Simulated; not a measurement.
# YGe2Rh2: properties at the relaxed cell, part 2 of 4

The task, for YGe2Rh2: measure the bulk modulus from energies at several volumes.

DFT PBEsol, scalar-relativistic, plane waves, PAW.

## (3) The cell scaled to 1.03 of its volume

input.yaml

```yaml
crystal:
  lattice:
    - [-2.059218047, 2.059218047, 5.1843184393]
    - [2.059218047, -2.059218047, 5.1843184393]
    - [2.059218047, 2.059218047, -5.1843184393]
  atoms:
    - { symbol: "Y", position: [0.0, 0.0, 0.0] }
    - { symbol: Ge, position: [0.3787131601, 0.3787131601, 0.0] }
    - { symbol: Ge, position: [0.6212868399, 0.6212868399, 0.0] }
    - { symbol: Rh, position: [0.75, 0.25, 0.5] }
    - { symbol: Rh, position: [0.25, 0.75, 0.5] }
basis:
  ecutwfc: 420
kpoints:
  mp_grid: { grid: [12, 12, 12] }
hamiltonian:
  xc: pbesol
scf:
  occupations: { method: gaussian, width: 0.1 }
output:
  forces: true
  stress: true
  eigenvalues: true
relax:
  adjacent_minimum: "off"
  f_tol: 0.01
  max_steps: 30
  cell: { stress_tol: 0.1, fix: [volume] }
```

The run is started by

```bash
$ dft run input.yaml --threads 1 --pin off --max-ram 2560MiB --backend cpu --events-out ev --progress --plain --runs-dir out
```

What it wrote:

```text
Warning: RAYON_NUM_THREADS=1 ignored (pool sized by the plan → 1); use --threads N
basis.fft_grid_basis auto: the FFT boxes are laid along the combinations [[1, 0, 1], [0, 1, 1], [0, 0, 1]] of the cell's own vectors, 4.118, 4.118 and 5.946 Å long. The dense box has 30×30×40 points. Along the cell's own vectors, as sized, it would have 40×40×40, 1.78 times as many. Of the 16 symmetry operations that the crystal satisfies within crystal.symmetry.tolerance (time reversal apart; of a slab, those that keep its plane) the dense box along the cell's own vectors carries 16, and the one as laid loses 12 of those. basis.fft_grid_basis: typed keeps the cell's own vectors: state it where this run's energies or levels are differenced outside the engine with another run's, or held beside a run that keeps those vectors.
Engine: dft, aarch64-unknown-linux-gnu
Pseudopotentials: kind: paw
Pseudopotential: Y, paw, valence charge 11, recommended cutoff 420 eV (normal), Y.paw
Pseudopotential: Ge, paw, valence charge 14, recommended cutoff 420 eV (normal), Ge.paw
Pseudopotential: Rh, paw, valence charge 17, recommended cutoff 420 eV (normal), Rh.paw
Functional definition: PBEsol
  exchange = pbesol_x
  correlation = pbesol_c
Crystal: 5 atoms, lattice volume = 87.934 Å³
Basis set: ecut = 420 eV, 1693 PW (Γ), FFT grids on a1+a3, a2+a3, a3, exchange–correlation on 60×60×80 points (8 copies of the dense FFT grid, shifted against one another)
Bands: 44, of which v1, the nominal top of the filled ones, is band 37 counted from 1 (36 counted from 0)
Symmetry: 16 space group operations
Space group: I4/mmm (ITA 139), of the structure as read, at distance tolerance 4.4e-5 Å
k-points: 163 of 1728
Non-local potential: Y, projectors of the file, l = 0: 3, l = 1: 2, l = 2: 2, l = 3: 1
Non-local potential: Ge, projectors of the file, l = 0: 2, l = 1: 2, l = 2: 3, l = 3: 1
Non-local potential: Rh, projectors of the file, l = 0: 3, l = 1: 2, l = 2: 2, l = 3: 1
PAW form: soft (Blöchl's): semilocal exchange-correlation on the pseudo side does not see the compensation charge
PAW frozen core: Y, regenerated for the run's functional, and the local potential with it (the file was generated under x = pbe(κ = 0.804, μ = 0.2195149727645171), c = pbe(β = 0.06672455060314922))
PAW frozen core: Ge, regenerated for the run's functional, and the local potential with it (the file was generated under x = pbe(κ = 0.804, μ = 0.2195149727645171), c = pbe(β = 0.06672455060314922))
PAW frozen core: Rh, regenerated for the run's functional, and the local potential with it (the file was generated under x = pbe(κ = 0.804, μ = 0.2195149727645171), c = pbe(β = 0.06672455060314922))
PAW one-centre angular grid: Y, 590 points (default); XC on 64 Gauss nodes
PAW one-centre angular grid: Ge, 590 points (default); XC on 64 Gauss nodes
PAW one-centre angular grid: Rh, 590 points (default); XC on 64 Gauss nodes
Initial density: superposition of atomic densities (neutral atoms: chi_scale 0, normalization atom), corrected by the library's trained network
Initial wavefunctions: pseudopotential atomic-orbital guess
Functional: x = pbesol(κ = 0.804, μ = 0.12345679012345678), c = pbesol(β = 0.046)
SCF iter   1: F=—  HF=-24984.223997 eV  |F-HF|=—  |Δ(HF+E_count)|=         —  Δρ=7.78e-3  dr2=7.31e-2  ethr=1.77e-3  ⟨swp⟩=5.8  Hψ=24184  notcnv=0  defer=1
preconditioner: auto → Kerker (q_TF=auto, 2.645 Å⁻¹)  [metal: Δε(μ)=0.007 eV  Ē_g=16.133 eV  σ=0.100 eV  W_gap=0.04  n_scr=32 (ndim 8)  ℏωp=29.4 eV  f_vac=0.000  D(μ)=2.30/eV (n_scr^D=14)]
SCF iter   2: F=—  HF=-24984.216589 eV  |F-HF|=—  |Δ(HF+E_count)|=   7.41e-3  Δρ=3.19e-3  dr2=1.53e-2  ethr=1.00e-4  ⟨swp⟩=1.0  Hψ=8545  notcnv=0  defer=1
SCF iter   3: F=—  HF=-24984.214687 eV  |F-HF|=—  |Δ(HF+E_count)|=   1.90e-3  Δρ=8.20e-4  dr2=9.51e-4  ethr=2.10e-5  ⟨swp⟩=2.0  Hψ=8470  notcnv=0  defer=1
SCF iter   4: F=—  HF=-24984.214512 eV  |F-HF|=—  |Δ(HF+E_count)|=   1.75e-4  Δρ=3.75e-4  dr2=3.55e-4  ethr=1.30e-6  ⟨swp⟩=2.0  Hψ=8951  notcnv=0  defer=1
SCF iter   5: F=—  HF=-24984.214418 eV  |F-HF|=—  |Δ(HF+E_count)|=   9.48e-5  Δρ=1.58e-4  dr2=4.60e-5  ethr=4.86e-7  ⟨swp⟩=2.0  Hψ=11335  notcnv=0  defer=1
SCF iter   6: F=—  HF=-24984.214431 eV  |F-HF|=—  |Δ(HF+E_count)|=   1.32e-5  Δρ=5.35e-5  dr2=2.67e-6  ethr=6.31e-8  ⟨swp⟩=2.0  Hψ=9014  notcnv=0  defer=1
SCF iter   7: F=-24984.214430 eV  HF=-24984.214430 eV  |F-HF|=4.23e-9  |Δ(HF+E_count)|=   6.42e-7  Δρ=6.76e-6  dr2=3.31e-8  ethr=1.37e-10  ⟨swp⟩=6.9  Hψ=33444  notcnv=0
SCF 1 converged in 7 iterations: F = -24984.214430 eV  dr2 = 3.31e-8
relax step   1: F+E_penalty+E_count = -24984.21443014 eV  Δ(F+E_penalty+E_count) = +0.000e0 eV  max|allowed force component| = 2.394e-1 eV/Å  Δτ_max = 0.0000 Å  P = -4.453 GPa  Ω = 87.934 Å³  fix = [volume]  reactions: volume -4.453 GPa  (7 SCF iters, dr2 threshold 1.00e-7 eV, accepted)
Initial density: handed on by an earlier stage of this run
Initial wavefunctions: those handed on with the density
iter 1 solved again at ethr=9.76e-7 eV; its pass at ethr=3.10e-3 eV (dr2=7.13e-4 eV) is discarded
SCF iter   1: F=—  HF=-24984.217375 eV  |F-HF|=—  |Δ(HF+E_count)|=         —  Δρ=1.09e-3  dr2=7.12e-4  ethr=9.76e-7  ⟨swp⟩=2.0  Hψ=29745  notcnv=0
preconditioner: auto → Kerker (q_TF=auto, 2.645 Å⁻¹)  [metal: Δε(μ)=0.007 eV  Ē_g=16.171 eV  σ=0.100 eV  W_gap=0.04  n_scr=32 (ndim 8)  ℏωp=29.4 eV  f_vac=0.000  D(μ)=2.32/eV (n_scr^D=14)]
SCF iter   2: F=—  HF=-24984.217304 eV  |F-HF|=—  |Δ(HF+E_count)|=   7.14e-5  Δρ=5.65e-4  dr2=2.47e-4  ethr=9.75e-7  ⟨swp⟩=1.0  Hψ=7172  notcnv=0
SCF iter   3: F=—  HF=-24984.217272 eV  |F-HF|=—  |Δ(HF+E_count)|=   3.22e-5  Δρ=7.69e-5  dr2=1.48e-5  ethr=3.38e-7  ⟨swp⟩=2.4  Hψ=11123  notcnv=0
SCF iter   4: F=—  HF=-24984.217269 eV  |F-HF|=—  |Δ(HF+E_count)|=   2.68e-6  Δρ=4.26e-5  dr2=1.89e-6  ethr=2.02e-8  ⟨swp⟩=2.0  Hψ=11305  notcnv=0
iter 5 did not close the SCF: its close was put off for the readings that it lacked (scf_convergence_deferred on its scf_iter line)
SCF iter   5: F=-24984.217268 eV  HF=-24984.217268 eV  |F-HF|=7.24e-8  |Δ(HF+E_count)|=   1.14e-6  Δρ=1.82e-5  dr2=1.73e-7  ethr=2.59e-9  ⟨swp⟩=2.0  Hψ=11609  notcnv=0
SCF iter   6: F=-24984.217268 eV  HF=-24984.217268 eV  |F-HF|=2.37e-8  |Δ(HF+E_count)|=   1.09e-8  Δρ=4.61e-6  dr2=3.19e-8  ethr=2.38e-10  ⟨swp⟩=2.0  Hψ=23300  notcnv=0
SCF 2 converged in 6 iterations: F = -24984.217268 eV  dr2 = 3.19e-8
relax step   2: F+E_penalty+E_count = -24984.21726787 eV  Δ(F+E_penalty+E_count) = -2.838e-3 eV  max|allowed force component| = 2.714e-2 eV/Å  Δτ_max = 0.0114 Å  P = -4.133 GPa  Ω = 87.934 Å³  energy of the carried Pulay correction = +1.796e-17 eV  fix = [volume]  reactions: volume -4.133 GPa  (6 SCF iters, dr2 threshold 5.00e-7 eV, accepted)
iter 1 solved again at ethr=3.73e-8 eV; its pass at ethr=3.10e-3 eV (dr2=2.73e-5 eV) is discarded
SCF iter   1: F=—  HF=-24984.217421 eV  |F-HF|=—  |Δ(HF+E_count)|=         —  Δρ=1.67e-4  dr2=1.21e-5  ethr=3.73e-8  ⟨swp⟩=3.0  Hψ=31885  notcnv=0
preconditioner: auto → Kerker (q_TF=auto, 2.645 Å⁻¹)  [metal: Δε(μ)=0.007 eV  Ē_g=16.170 eV  σ=0.100 eV  W_gap=0.04  n_scr=32 (ndim 8)  ℏωp=29.4 eV  f_vac=0.000  D(μ)=2.28/eV (n_scr^D=14)]
SCF iter   2: F=—  HF=-24984.217427 eV  |F-HF|=—  |Δ(HF+E_count)|=   6.33e-6  Δρ=9.36e-5  dr2=4.52e-6  ethr=1.65e-8  ⟨swp⟩=1.0  Hψ=7172  notcnv=0
SCF iter   3: F=—  HF=-24984.217426 eV  |F-HF|=—  |Δ(HF+E_count)|=   9.52e-7  Δρ=1.16e-5  dr2=1.11e-7  ethr=6.19e-9  ⟨swp⟩=2.0  Hψ=11301  notcnv=0
iter 4 did not close the SCF: its close was put off for the readings that it lacked (scf_convergence_deferred on its scf_iter line)
SCF iter   4: F=-24984.217426 eV  HF=-24984.217426 eV  |F-HF|=4.55e-8  |Δ(HF+E_count)|=   8.47e-9  Δρ=5.17e-6  dr2=1.59e-8  ethr=1.52e-10  ⟨swp⟩=2.0  Hψ=11359  notcnv=0
iter 5 did not close the SCF: its close was put off for the readings that it lacked (scf_convergence_deferred on its scf_iter line)
SCF iter   5: F=-24984.217426 eV  HF=-24984.217426 eV  |F-HF|=1.82e-10  |Δ(HF+E_count)|=   1.99e-8  Δρ=1.67e-6  dr2=1.64e-9  ethr=2.18e-11  ⟨swp⟩=2.0  Hψ=11581  notcnv=0
SCF iter   6: F=-24984.217426 eV  HF=-24984.217426 eV  |F-HF|=4.73e-11  |Δ(HF+E_count)|=  3.64e-10  Δρ=4.70e-7  dr2=1.77e-10  ethr=2.24e-12  ⟨swp⟩=1.4  Hψ=16894  notcnv=0
SCF 3 converged in 6 iterations: F = -24984.217426 eV  dr2 = 1.77e-10
relax step   3: F+E_penalty+E_count = -24984.21742628 eV  Δ(F+E_penalty+E_count) = -1.584e-4 eV  max|allowed force component| = 2.279e-4 eV/Å  Δτ_max = 0.0011 Å  P = -4.088 GPa  Ω = 87.934 Å³  energy of the carried Pulay correction = +1.257e-16 eV  fix = [volume]  reactions: volume -4.088 GPa  (6 SCF iters, dr2 threshold 1.03e-7 eV, accepted)
Initial wavefunctions: pseudopotential atomic-orbital guess (no wavefunctions were taken with the density)
iter 1 solved again at ethr=1.91e-7 eV; its pass at ethr=3.10e-3 eV (dr2=1.39e-4 eV) is discarded
SCF iter   1: F=—  HF=-24984.217415 eV  |F-HF|=—  |Δ(HF+E_count)|=         —  Δρ=1.10e-6  dr2=6.05e-10  ethr=1.91e-7  ⟨swp⟩=3.0  Hψ=40121  notcnv=0
eigensolver tolerance schedule: the retry pair's looser diagonalisation over-reported the residual by 229773.28 of it (diagonalisation noise at an unbounded share of the residual, at the tolerance the schedule requests for it); recorded, not acted on — ethr = c·dr2/N_el stays at c = 1.0e-1
SCF iter   2: F=—  HF=-24984.217423 eV  |F-HF|=—  |Δ(HF+E_count)|=   7.84e-6  Δρ=6.80e-7  dr2=2.05e-10  ethr=1.00e-12  ⟨swp⟩=3.8  Hψ=20081  notcnv=0
iter 3 did not close the SCF: its close was put off for the readings that it lacked (scf_convergence_deferred on its scf_iter line)
SCF iter   3: F=-24984.217423 eV  HF=-24984.217423 eV  |F-HF|=4.73e-11  |Δ(HF+E_count)|=  9.82e-11  Δρ=4.53e-7  dr2=1.02e-10  ethr=1.00e-12  ⟨swp⟩=2.0  Hψ=8802  notcnv=0
iter 4 did not close the SCF: its close was put off for the readings that it lacked (scf_convergence_deferred on its scf_iter line)
SCF iter   4: F=-24984.217423 eV  HF=-24984.217423 eV  |F-HF|=3.64e-12  |Δ(HF+E_count)|=  2.18e-11  Δρ=1.25e-7  dr2=1.86e-11  ethr=1.00e-12  ⟨swp⟩=1.0  Hψ=7172  notcnv=0
iter 5 did not close the SCF: its close was put off for the readings that it lacked (scf_convergence_deferred on its scf_iter line)
SCF iter   5: F=-24984.217423 eV  HF=-24984.217423 eV  |F-HF|=0.00e0  |Δ(HF+E_count)|=    0.00e0  Δρ=6.98e-8  dr2=4.67e-12  ethr=1.00e-12  ⟨swp⟩=1.0  Hψ=7172  notcnv=0
iter 6 did not close the SCF: its close was put off for the readings that it lacked (scf_convergence_deferred on its scf_iter line)
SCF iter   6: F=-24984.217423 eV  HF=-24984.217423 eV  |F-HF|=1.09e-11  |Δ(HF+E_count)|=  3.64e-12  Δρ=7.60e-8  dr2=2.73e-12  ethr=1.00e-12  ⟨swp⟩=1.0  Hψ=7172  notcnv=0
SCF iter   7: F=-24984.217423 eV  HF=-24984.217423 eV  |F-HF|=3.64e-12  |Δ(HF+E_count)|=  3.64e-12  Δρ=2.89e-8  dr2=6.01e-13  ethr=1.00e-12  ⟨swp⟩=2.0  Hψ=19400  notcnv=0
SCF 4 converged in 7 iterations: F = -24984.217423 eV  dr2 = 6.01e-13
relax step   4: F+E_penalty+E_count = -24984.21742333 eV  Δ(F+E_penalty+E_count) = +2.951e-6 eV  max|allowed force component| = 2.305e-4 eV/Å  Δτ_max = 0.0000 Å  P = -4.088 GPa  Ω = 87.934 Å³  fix = [volume]  reactions: volume -4.088 GPa  stress off target by 1.78e-2 GPa on what of the cell is left free  SCF on the basis re-selected at this cell (its energy is not comparable with the rows above)  (7 SCF iters)
basis re-selected at this cell: Δ(F+E_penalty+E_count) = +2.951e-6 eV, ΔP = +0.000 GPa vs the last step (what re-selecting the basis moved, of the pressure what is left beyond the Pulay correction that the steps carried, after the strain that the cell walked since its last selection, with what the two solves' SCF thresholds leave and, on support functions, any second-order correction that the steps lacked; it is no measure of the basis error at this ecutwfc). This SCF's stress stands 1.78e-2 GPa from its target on what of the cell is left free (relax.cell.stress_tol is 1.00e-1 GPa) and its largest allowed force component is 2.31e-4 eV/Å (relax.f_tol is 1.00e-2 eV/Å): within both
SCF converged after 7 iterations
Free energy (F): -24984.217423 eV
Harris-Foulkes:  -24984.217423 eV  (|F-HF|=3.64e-12)
Internal energy: -24984.206037 eV  (E = F + TS)
E sigma→0 (E₀):  -24984.211730 eV
Entropy (-TS):   -0.011387 eV (-2.277 meV/atom)
Fermi energy:    15.357625 eV
--- Per-component energies (eV) ---
  E_band       = -575.517261
  E_kinetic    = 1680.975730
  E_local      = -9410.076155  (includes V_loc(G=0)·N_el)
  E_nonlocal   = 1607.464158
  E_hartree    = 3832.071779
  E_xc         = -766.187637
  E_vxc        = -888.031136  (∫ρ·V_xc dr)
  E_paw        = -13782.695724  (= ΣΔE_a)
  E_vpaw       = -1229.995830  (= ΣTr[D̂ρ^β])
  E_aug_tail   = 0.002377  (compensation charges beyond the density's cutoff)
  E_ewald      = -8148.297609
  E_core_change = 2.537045  (= ΣΔE_core)
  E_smearing   = -0.011387  (= −TS)
  E_closure    = 0.000000  (closes the sum)
  Σ components = -24984.217423   (vs F -24984.217423, Δ=0.00e0)
--- Forces (eV/Å), atoms counted from 1 ---
  atom   1  Y     -0.00000000     0.00000000     0.00000000
  atom   2  Ge     0.00000000     0.00000000     0.00023055
  atom   3  Ge     0.00000000    -0.00000000    -0.00023055
  atom   4  Rh     0.00000000    -0.00000000     0.00000000
  atom   5  Rh     0.00000000    -0.00000000     0.00000000
  max |Σ_I F_I| component: 2.26e-17 eV/Å
--- Stress (GPa, compression-positive) ---
       -4.079183       0.000000       0.000000
        0.000000      -4.079183       0.000000
        0.000000       0.000000      -4.105938
  P = ⅓ Tr σ = -4.0881 GPa (-40.881 kbar)
--- Band table (eV; the first three rows and the last of 163) ---
  k-point 0: bands = ["-63.1759", "-63.1481", "-31.2327", "-31.2327", "-31.0694", "-31.0694", "-31.0618", "-31.0247", "-27.4472", "-9.1999", "-9.1453", "-9.1453", "-9.0798", "-9.0773", "-9.0711", "-9.0711", "-9.0705", "-9.0554", "-9.0238", "-7.4458", "-7.4458", "-7.4361", "3.9794", "6.9290", "9.2240", "10.8356", "10.8356", "11.0053", "11.9256", "12.9869", "12.9869", "13.4339", "13.6356", "14.2616", "14.5165", "14.5165", "14.9391", "15.3188", "17.6691", "17.6691", "17.8827", "18.4254", "18.9996", "20.5768"]
  k-point 1: bands = ["-63.1749", "-63.1490", "-31.2342", "-31.2209", "-31.0819", "-31.0683", "-31.0605", "-31.0258", "-27.4467", "-9.1998", "-9.1457", "-9.1450", "-9.0798", "-9.0769", "-9.0716", "-9.0715", "-9.0715", "-9.0557", "-9.0232", "-7.4524", "-7.4505", "-7.4353", "4.0861", "6.9495", "9.3503", "10.6315", "10.9061", "11.1356", "11.8399", "12.8144", "13.1326", "13.3750", "13.6331", "14.1315", "14.1400", "14.5083", "14.8778", "15.5596", "16.5907", "17.9142", "18.2548", "18.7552", "19.8413", "19.8831"]
  k-point 2: bands = ["-63.1724", "-63.1516", "-31.2381", "-31.1883", "-31.1160", "-31.0654", "-31.0569", "-31.0291", "-27.4452", "-9.1996", "-9.1469", "-9.1448", "-9.0797", "-9.0763", "-9.0735", "-9.0726", "-9.0724", "-9.0568", "-9.0217", "-7.4693", "-7.4636", "-7.4327", "4.3740", "7.0061", "9.6505", "10.3106", "11.1066", "11.3807", "11.7323", "12.1993", "13.2887", "13.3565", "13.5293", "13.6479", "13.8368", "14.4788", "14.7675", "15.7914", "15.8172", "18.4596", "18.4682", "19.0339", "19.0449", "20.3522"]
  k-point 162: bands = ["-63.1759", "-63.1481", "-31.2328", "-31.2328", "-31.0694", "-31.0694", "-31.0624", "-31.0246", "-27.4462", "-9.1997", "-9.1445", "-9.1445", "-9.0867", "-9.0721", "-9.0721", "-9.0704", "-9.0647", "-9.0612", "-9.0226", "-7.4494", "-7.4445", "-7.4445", "4.8684", "5.5179", "9.5207", "10.8478", "10.8478", "11.0262", "11.6039", "12.5927", "12.6167", "12.6167", "14.2624", "14.8793", "14.8793", "15.3187", "15.3260", "16.5179", "17.7095", "18.2423", "18.3878", "18.3878", "18.7126", "20.1932"]
--- Relaxed structure (3 steps of the walk, 3 accepted, 1 SCFs on fresh bases) ---
  F+E_penalty+E_count = -24984.21742333 eV   max|allowed force component| = 2.305e-4 eV/Å   (the final SCF, on the basis selected at the relaxed cell)
  cell:  # Å, volume = 87.9339 Å³
    - [-2.0587455328839455, 2.0587455328839455, 5.186698475806198]
    - [2.0587455328839455, -2.0587455328839455, 5.186698475806198]
    - [2.0587455328839455, 2.0587455328839455, -5.186698475806198]
  atoms:
    - { symbol: Y, position: [2.927835277195385e-20, 2.927835277195382e-20, -3.032328703929619e-35] }
    - { symbol: Ge, position: [0.3775090271353289, 0.3775090271353289, -1.5137779612367574e-35] }
    - { symbol: Ge, position: [0.6224909728646711, 0.6224909728646711, -3.183681832709557e-35] }
    - { symbol: Rh, position: [0.7499999999999999, 0.24999999999999997, 0.49999999999999994] }
    - { symbol: Rh, position: [0.24999999999999997, 0.7499999999999999, 0.49999999999999994] }
```

Run time: 2.6 min. Hardware: 1 thread of Arm Neoverse V2, shared host; peak memory 0.71 GiB.

Step by step:

```
step  energy from step 1 (eV/cell)  largest force component (eV/Å)  pressure (GPa)  volume (Å³)
   1                        0.0000                          0.2394           -4.45        87.93
   2                       -0.0028                          0.0271           -4.13        87.93
   3                       -0.0030                          0.0002           -4.09        87.93
   4                       -0.0030                          0.0002           -4.09        87.93
```

Step 1 is the start. Step 4 repeats the geometry before it on a plane-wave basis chosen anew for that cell, so its energy need not be comparable with the rows above.

Lengths and angles in the start's conventional setting:

|  | before | after | change |
| --- | --- | --- | --- |
| a (Å) | 4.118 | 4.117 | 0.0 % |
| b (Å) | 4.118 | 4.117 | 0.0 % |
| c (Å) | 10.369 | 10.373 | 0.0 % |
| volume (Å³/atom) | 17.59 | 17.59 | 0.0 % |
| shortest distance (Å) | 2.454 | 2.447 | -0.3 % |
| space group (0.01 Å) | I4/mmm | I4/mmm | same |

The run keeps the 16 symmetry operations of the start, so it could not have lowered the symmetry.

[end of part 2 of 4]
